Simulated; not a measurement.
# C₂H₉NSi + HF: a complex and its separated parts, part 2 of 3

Gaussian basis. Earlier steps stand in the parts before.

## (9) PBE0-D4/def2-TZVPP

The inputs:

parta/in.yaml

```yaml
crystal:
  periodic: [false, false, false]
  atoms:
    - {symbol: Si, position_ang: [-0.656017, 1.527502, -0.323664]}
    - {symbol: N, position_ang: [-0.055627, -0.067493, -0.111222]}
    - {symbol: C, position_ang: [-0.898283, -1.113408, 0.413670]}
    - {symbol: C, position_ang: [1.049181, -0.555217, -0.899286]}
    - {symbol: H, position_ang: [-1.524863, 1.730781, -1.525972]}
    - {symbol: H, position_ang: [-1.470515, 1.872705, 0.871377]}
    - {symbol: H, position_ang: [0.509382, 2.440192, -0.463444]}
    - {symbol: H, position_ang: [-1.681508, -0.691642, 1.047648]}
    - {symbol: H, position_ang: [-1.385237, -1.704705, -0.376902]}
    - {symbol: H, position_ang: [-0.310284, -1.806696, 1.028054]}
    - {symbol: H, position_ang: [0.722886, -1.100466, -1.798172]}
    - {symbol: H, position_ang: [1.684280, 0.273075, -1.221524]}
    - {symbol: H, position_ang: [1.669619, -1.239208, -0.306772]}
basis:
  gaussian: {orbitals: def2-TZVPP}
hamiltonian: {xc: pbe0, dispersion: d4}
output: {orbitals: {seedname: orbitals}}
```

partb/in.yaml

```yaml
crystal:
  periodic: [false, false, false]
  atoms:
    - {symbol: H, position_ang: [0.922222, 0.190178, 1.448726]}
    - {symbol: F, position_ang: [1.424960, 0.244200, 2.217384]}
basis:
  gaussian: {orbitals: def2-TZVPP}
hamiltonian: {xc: pbe0, dispersion: d4}
output: {orbitals: {seedname: orbitals}}
```

Each run has its own folder and the same command.

Launch:

```
> dft run in.yaml --threads 8 --pin off --events-out ev --progress --plain --max-ram 19148MiB
```

Output in parta (excerpt; [...] marks lines left out):

```text
Functional definition: PBE0
  name "PBE0"
  cite "Adamo & Barone, J. Chem. Phys. 110, 6158 (1999) doi:10.1063/1.478522"
  cite "Perdew, Burke & Ernzerhof, Phys. Rev. Lett. 77, 3865 (1996) doi:10.1103/PhysRevLett.77.3865"
  parent pbe
[...]
1337 factors; their error is unknown
[...]
mean field -11582.31022830 eV, -425.6420501183 hartree, gradient 4.6e-5 eV, S^2 0.000000; 0 other end points of the search recorded, 0 dependent functions left out
reference -11582.31026368 eV, -425.6420514184 hartree; 21, 21 occupied and 240, 240 virtual orbitals, 1337 factors
Total energy: -11582.52015360 eV, -425.6497647308 hartree
```

partb printed (excerpt; [...] marks lines left out):

```text
[... 5 set-up lines as earlier in the session ...]
[...]
215 factors; their error is unknown
[...]
mean field -2731.86111779 eV, -100.3940443570 hartree, gradient 4.0e-5 eV, S^2 0.000000; 0 other end points of the search recorded, 0 dependent functions left out
reference -2731.86112651 eV, -100.3940446772 hartree; 5, 5 occupied and 40, 40 virtual orbitals, 215 factors
Total energy: -2731.86263980 eV, -100.3941002897 hartree
```

Wall times: 1.5 s (parta), 0.15 s (partb) on 8 threads of AMD EPYC 7B13, shared host.

## (10) B3LYP-D4/def2-TZVPP

The same edit goes into each in.yaml of step 9 (parta, partb):

```diff
-hamiltonian: {xc: pbe0, dispersion: d4}
-output: {orbitals: {seedname: orbitals}}
+hamiltonian: {xc: {name: B3LYP}, dispersion: d4}
```

Each run has its own folder and the same command.

Launch:

```
> dft run in.yaml --threads 8 --pin off --events-out ev --progress --plain --max-ram 19148MiB
```

Output in parta (excerpt; [...] marks lines left out):

```text
Functional definition: B3LYP
  name "B3LYP"
  cite "Stephens, Devlin, Chabalowski & Frisch, J. Phys. Chem. 98, 11623 (1994) doi:10.1021/j100096a001"
[... 2 set-up lines as earlier in the session ...]
  cite "Vosko, Wilk & Nusair, Can. J. Phys. 58, 1200 (1980) doi:10.1139/p80-159"
[...]
1337 factors; their error is unknown
[...]
mean field -11591.10962862 eV, -425.9654221154 hartree, gradient 5.0e-5 eV, S^2 0.000000; 0 other end points of the search recorded, 0 dependent functions left out
reference -11591.10992994 eV, -425.9654331887 hartree; 21, 21 occupied and 240, 240 virtual orbitals, 1337 factors
Total energy: -11591.50967276 eV, -425.9801234667 hartree
```

Log of partb (excerpt; [...] marks lines left out):

```text
[... 6 set-up lines as earlier in the session ...]
[...]
215 factors; their error is unknown
[...]
mean field -2734.54626024 eV, -100.4927215219 hartree, gradient 1.9e-5 eV, S^2 0.000000; 0 other end points of the search recorded, 0 dependent functions left out
reference -2734.54635108 eV, -100.4927248602 hartree; 5, 5 occupied and 40, 40 virtual orbitals, 215 factors
Total energy: -2734.54934080 eV, -100.4928347303 hartree
```

They took 1.4 s (parta), 0.15 s (partb) on 8 threads of AMD EPYC 7B13, shared host.

## (11) r2SCAN0-D4/def2-TZVPP

The same edit goes into each in.yaml of step 10 (parta, partb):

```diff
-hamiltonian: {xc: {name: B3LYP}, dispersion: d4}
+hamiltonian: {xc: {name: r2SCAN0}, dispersion: d4}
```

The same command starts each run, in its folder.

Launch:

```
> dft run in.yaml --threads 8 --pin off --events-out ev --progress --plain --max-ram 19148MiB
```

parta printed (excerpt; [...] marks lines left out):

```text
Functional definition: r2SCAN0
  name "r2SCAN0"
  cite "Bursch, Neugebauer, Ehlert & Grimme, J. Chem. Phys. 156, 134105 (2022) doi:10.1063/5.0086040"
[... 3 set-up lines as earlier in the session ...]
[...]
1337 factors; their error is unknown
[...]
mean field -11586.73425688 eV, -425.8046301699 hartree, gradient 5.5e-5 eV, S^2 0.000000; 0 other end points of the search recorded, 0 dependent functions left out
reference -11586.73426805 eV, -425.8046305804 hartree; 21, 21 occupied and 240, 240 virtual orbitals, 1337 factors
Total energy: -11586.80692521 eV, -425.8073006816 hartree
```

partb printed (excerpt; [...] marks lines left out):

```text
[... 6 set-up lines as earlier in the session ...]
[...]
215 factors; their error is unknown
[...]
mean field -2732.94545889 eV, -100.4338931574 hartree, gradient 6.6e-5 eV, S^2 0.000000; 0 other end points of the search recorded, 0 dependent functions left out
reference -2732.94546136 eV, -100.4338932479 hartree; 5, 5 occupied and 40, 40 virtual orbitals, 215 factors
Total energy: -2732.94596333 eV, -100.4339116950 hartree
```

Times: 1.9 s (parta), 0.3 s (partb) on 8 threads of AMD EPYC 7B13, shared host.

## (12) BHLYP-D4/def2-TZVPP

Each input of step 11 (parta, partb) changes in the same lines:

```diff
-hamiltonian: {xc: {name: r2SCAN0}, dispersion: d4}
+hamiltonian: {xc: {name: BHLYP}, dispersion: d4}
```

Each run has its own folder and the same command.

Launch:

```
> dft run in.yaml --threads 8 --pin off --events-out ev --progress --plain --max-ram 19148MiB
```

parta printed (excerpt; [...] marks lines left out):

```text
Functional definition: BHLYP
  name "BHLYP"
  cite "Becke, J. Chem. Phys. 98, 1372 (1993) doi:10.1063/1.464304"
[... 2 set-up lines as earlier in the session ...]
[...]
1452 factors; their error is unknown
[...]
mean field -11587.94588213 eV, -425.8491565766 hartree, gradient 3.1e-5 eV, S^2 0.000000; 0 other end points of the search recorded, 0 dependent functions left out
reference -11587.94608414 eV, -425.8491640002 hartree; 21, 21 occupied and 240, 240 virtual orbitals, 1452 factors
Total energy: -11588.23237334 eV, -425.8596849343 hartree
```

Log of partb (excerpt; [...] marks lines left out):

```text
[... 5 set-up lines as earlier in the session ...]
[...]
234 factors; their error is unknown
[...]
mean field -2733.43313195 eV, -100.4518148116 hartree, gradient 1.2e-5 eV, S^2 0.000000; 0 other end points of the search recorded, 0 dependent functions left out
reference -2733.43319249 eV, -100.4518170363 hartree; 5, 5 occupied and 40, 40 virtual orbitals, 234 factors
Total energy: -2733.43492046 eV, -100.4518805381 hartree
```

They took 1.4 s (parta), 0.15 s (partb) on 8 threads of AMD EPYC 7B13, shared host.

## (13) CAM-B3LYP-D4/def2-TZVPP

Each input of step 12 (parta, partb) changes in the same lines:

```diff
-hamiltonian: {xc: {name: BHLYP}, dispersion: d4}
+hamiltonian: {xc: {name: CAM-B3LYP}, dispersion: d4}
```

One command serves all of them, each in its own folder.

Launch:

```
> dft run in.yaml --threads 8 --pin off --events-out ev --progress --plain --max-ram 19148MiB
```

Log of parta (excerpt; [...] marks lines left out):

```text
Functional definition: CAM-B3LYP
  name "CAM-B3LYP"
  cite "Yanai, Tew & Handy, Chem. Phys. Lett. 393, 51 (2004) doi:10.1016/j.cplett.2004.06.011"
  cite "Iikura, Tsuneda, Yanai & Hirao, J. Chem. Phys. 115, 3540 (2001) doi:10.1063/1.1383587"
[... 2 set-up lines as earlier in the session ...]
[...]
  # Exact exchange under (alpha + beta erf(omega r))/r, Becke's under what is left of 1/r.
[...]
1337 factors; their error is unknown
369 factors; integrals over basis functions are off by at most 1.5e-5 eV
[...]
mean field -11588.44437068 eV, -425.8674756929 hartree, gradient 1.5e-5 eV, S^2 0.000000; 0 other end points of the search recorded, 0 dependent functions left out
reference -11588.44451751 eV, -425.8674810885 hartree; 21, 21 occupied and 240, 240 virtual orbitals, 1337 factors
Total energy: -11588.65475335 eV, -425.8752071135 hartree
```

Output in partb (excerpt; [...] marks lines left out):

```text
[... 6 set-up lines as earlier in the session ...]
[...]
  # Exact exchange under (alpha + beta erf(omega r))/r, Becke's under what is left of 1/r.
[...]
215 factors; their error is unknown
48 factors; integrals over basis functions are off by at most 4.9e-5 eV
[...]
mean field -2733.85902816 eV, -100.4674662088 hartree, gradient 6.2e-5 eV, S^2 0.000000; 0 other end points of the search recorded, 0 dependent functions left out
reference -2733.85907230 eV, -100.4674678306 hartree; 5, 5 occupied and 40, 40 virtual orbitals, 215 factors
Total energy: -2733.86051262 eV, -100.4675207616 hartree
```

Times: 1.5 s (parta), 0.15 s (partb) on 8 threads of AMD EPYC 7B13, shared host.

## (14) wB97X-V/def2-TZVPP

The same edit goes into each in.yaml of step 13 (parta, partb):

```diff
-hamiltonian: {xc: {name: CAM-B3LYP}, dispersion: d4}
+hamiltonian: {xc: {name: wB97X-V}}
```

One command serves all of them, each in its own folder.

Launch:

```
> dft run in.yaml --threads 8 --pin off --events-out ev --progress --plain --max-ram 19148MiB
```

Log of parta (excerpt; [...] marks lines left out):

```text
Functional definition: wB97X-V
  name "wB97X-V"
  cite "Mardirossian & Head-Gordon, Phys. Chem. Chem. Phys. 16, 9904 (2014) doi:10.1039/C3CP54374A"
[... 2 set-up lines as earlier in the session ...]
[...]
      + integral(e_c_pw_opposite_spin*poly(b97_u_opposite, cos0, cos1)) + vv10(b, c)
1337 factors; their error is unknown
349 factors; integrals over basis functions are off by at most 1.0e-5 eV
[...]
mean field -11587.93238180 eV, -425.8486604486 hartree, gradient 3.1e-5 eV, S^2 0.000000; 0 other end points of the search recorded, 0 dependent functions left out
reference -11587.93237954 eV, -425.8486603653 hartree; 21, 21 occupied and 240, 240 virtual orbitals, 1337 factors
Total energy: -11587.93237954 eV, -425.8486603653 hartree
```

Log of partb (excerpt; [...] marks lines left out):

```text
[... 5 set-up lines as earlier in the session ...]
[...]
      + integral(e_c_pw_opposite_spin*poly(b97_u_opposite, cos0, cos1)) + vv10(b, c)
215 factors; their error is unknown
48 factors; integrals over basis functions are off by at most 2.2e-5 eV
[...]
mean field -2733.49560704 eV, -100.4541107290 hartree, gradient 1.0e-5 eV, S^2 0.000000; 0 other end points of the search recorded, 0 dependent functions left out
reference -2733.49560645 eV, -100.4541107072 hartree; 5, 5 occupied and 40, 40 virtual orbitals, 215 factors
Total energy: -2733.49560645 eV, -100.4541107072 hartree
```

Wall times: 3.1 s (parta), 0.25 s (partb) on 8 threads of AMD EPYC 7B13, shared host; peak memory 0.68 GiB.

## (15) wB97M-V/def2-TZVPP

The same edit goes into each in.yaml of step 14 (parta, partb):

```diff
-hamiltonian: {xc: {name: wB97X-V}}
+hamiltonian: {xc: {name: wB97M-V}}
```

Each run has its own folder and the same command.

Launch:

```
> dft run in.yaml --threads 8 --pin off --events-out ev --progress --plain --max-ram 19148MiB
```

Output in parta (excerpt; [...] marks lines left out):

```text
Functional definition: wB97M-V
  name "wB97M-V"
  cite "Mardirossian & Head-Gordon, J. Chem. Phys. 144, 214110 (2016) doi:10.1063/1.4952647"
[... 2 set-up lines as earlier in the session ...]
  # Of w^i u^j: cxij and so on, Table III.
[...]
  gx(w, u) = 1 - cx + cx01*u + cx10*w
[...]
      + integral(e_c_pw_mod_opposite_spin*gos(b97_w_opposite, b97_u_opposite)) + vv10(b, c)
1337 factors; their error is unknown
349 factors; integrals over basis functions are off by at most 1.0e-5 eV
[...]
mean field -11587.40746228 eV, -425.8293700119 hartree, gradient 3.4e-5 eV, S^2 0.000000; 0 other end points of the search recorded, 0 dependent functions left out
reference -11587.40751715 eV, -425.8293720285 hartree; 21, 21 occupied and 240, 240 virtual orbitals, 1337 factors
Total energy: -11587.40751715 eV, -425.8293720285 hartree
```

Output in partb (excerpt; [...] marks lines left out):

```text
[... 5 set-up lines as earlier in the session ...]
  # Of w^i u^j: cxij and so on, Table III.
[...]
  gx(w, u) = 1 - cx + cx01*u + cx10*w
[...]
      + integral(e_c_pw_mod_opposite_spin*gos(b97_w_opposite, b97_u_opposite)) + vv10(b, c)
215 factors; their error is unknown
48 factors; integrals over basis functions are off by at most 2.2e-5 eV
[...]
mean field -2733.67553276 eV, -100.4607228771 hartree, gradient 1.2e-5 eV, S^2 0.000000; 0 other end points of the search recorded, 0 dependent functions left out
reference -2733.67554743 eV, -100.4607234161 hartree; 5, 5 occupied and 40, 40 virtual orbitals, 215 factors
Total energy: -2733.67554743 eV, -100.4607234161 hartree
```

Wall times: 3.2 s (parta), 0.25 s (partb) on 8 threads of AMD EPYC 7B13, shared host; peak memory 0.71 GiB.

## (16) B2PLYP/def2-TZVPP

The same edit goes into each in.yaml of step 15 (parta, partb):

```diff
-hamiltonian: {xc: {name: wB97M-V}}
+hamiltonian: {xc: {name: B2PLYP}}
```

Each run has its own folder and the same command.

Launch:

```
> dft run in.yaml --threads 8 --pin off --events-out ev --progress --plain --max-ram 19148MiB
```

Output in parta (excerpt; [...] marks lines left out):

```text
Functional definition: B2PLYP
  name "B2PLYP"
  cite "Grimme, J. Chem. Phys. 124, 034108 (2006) doi:10.1063/1.2148954"
[... 2 set-up lines as earlier in the session ...]
[...]
1496 factors; integrals over basis functions are off by at most 1.2e-3 eV
[...]
mean field -11577.31403221 eV, -425.4584432985 hartree, gradient 7.4e-6 eV, S^2 0.000000; 0 other end points of the search recorded, 0 dependent functions left out
8 core orbitals not correlated: weight in the atoms' cores, before any rotation towards them, 1.000 or more for the frozen orbitals, at most 0.000 for the correlated occupied ones
reference -11577.31422129 eV, -425.4584502469 hartree; 13, 13 occupied and 240, 240 virtual orbitals, 1496 factors
second order -22.98857152 eV of doubles, -0.00000000 eV of singles
Total energy: -11583.52113560 eV, -425.6865501406 hartree
```

partb printed (excerpt; [...] marks lines left out):

```text
[... 5 set-up lines as earlier in the session ...]
[...]
287 factors; integrals over basis functions are off by at most 1.0e-3 eV
[...]
mean field -2730.72523201 eV, -100.3523013243 hartree, gradient 1.4e-6 eV, S^2 0.000000; 0 other end points of the search recorded, 0 dependent functions left out
1 core orbitals not correlated: weight in the atoms' cores, before any rotation towards them, 1.000 or more for the frozen orbitals, at most 0.000 for the correlated occupied ones
reference -2730.72528871 eV, -100.3523034081 hartree; 4, 4 occupied and 40, 40 virtual orbitals, 287 factors
second order -8.59405645 eV of doubles, -0.00000000 eV of singles
Total energy: -2733.04568395 eV, -100.4375763604 hartree
```

Wall times: 2.5 s (parta), 0.2 s (partb) on 8 threads of AMD EPYC 7B13, shared host; peak memory 0.71 GiB.

## (17) PBE-QIDH/def2-TZVPP

The same edit goes into each in.yaml of step 16 (parta, partb):

```diff
-hamiltonian: {xc: {name: B2PLYP}}
+hamiltonian: {xc: {name: PBE-QIDH}}
```

Each run has its own folder and the same command.

Launch:

```
> dft run in.yaml --threads 8 --pin off --events-out ev --progress --plain --max-ram 19148MiB
```

parta printed (excerpt; [...] marks lines left out):

```text
Functional definition: PBE-QIDH
  name "PBE-QIDH"
  cite "Brémond, Sancho-García, Pérez-Jiménez & Adamo, J. Chem. Phys. 141, 031101 (2014) doi:10.1063/1.4890314"
[... 1 set-up line as earlier in the session ...]
[...]
1496 factors; integrals over basis functions are off by at most 1.2e-3 eV
[...]
mean field -11572.46074658 eV, -425.2800883411 hartree, gradient 1.6e-6 eV, S^2 0.000000; 0 other end points of the search recorded, 0 dependent functions left out
8 core orbitals not correlated: weight in the atoms' cores, before any rotation towards them, 1.000 or more for the frozen orbitals, at most 0.000 for the correlated occupied ones
reference -11572.46076072 eV, -425.2800888607 hartree; 13, 13 occupied and 240, 240 virtual orbitals, 1496 factors
second order -21.39347057 eV of doubles, -0.00000000 eV of singles
Total energy: -11579.59191757 eV, -425.5421540415 hartree
```

partb printed (excerpt; [...] marks lines left out):

```text
[... 4 set-up lines as earlier in the session ...]
[...]
287 factors; integrals over basis functions are off by at most 1.0e-3 eV
[...]
mean field -2728.92248781 eV, -100.2860516969 hartree, gradient 3.8e-6 eV, S^2 0.000000; 0 other end points of the search recorded, 0 dependent functions left out
1 core orbitals not correlated: weight in the atoms' cores, before any rotation towards them, 1.000 or more for the frozen orbitals, at most 0.000 for the correlated occupied ones
reference -2728.92249116 eV, -100.2860518202 hartree; 4, 4 occupied and 40, 40 virtual orbitals, 287 factors
second order -8.07155425 eV of doubles, -0.00000000 eV of singles
Total energy: -2731.61300925 eV, -100.3849265361 hartree
```

They took 2.6 s (parta), 0.2 s (partb) on 8 threads of AMD EPYC 7B13, shared host; peak memory 0.72 GiB.

(Continued in part 3 of 3.)
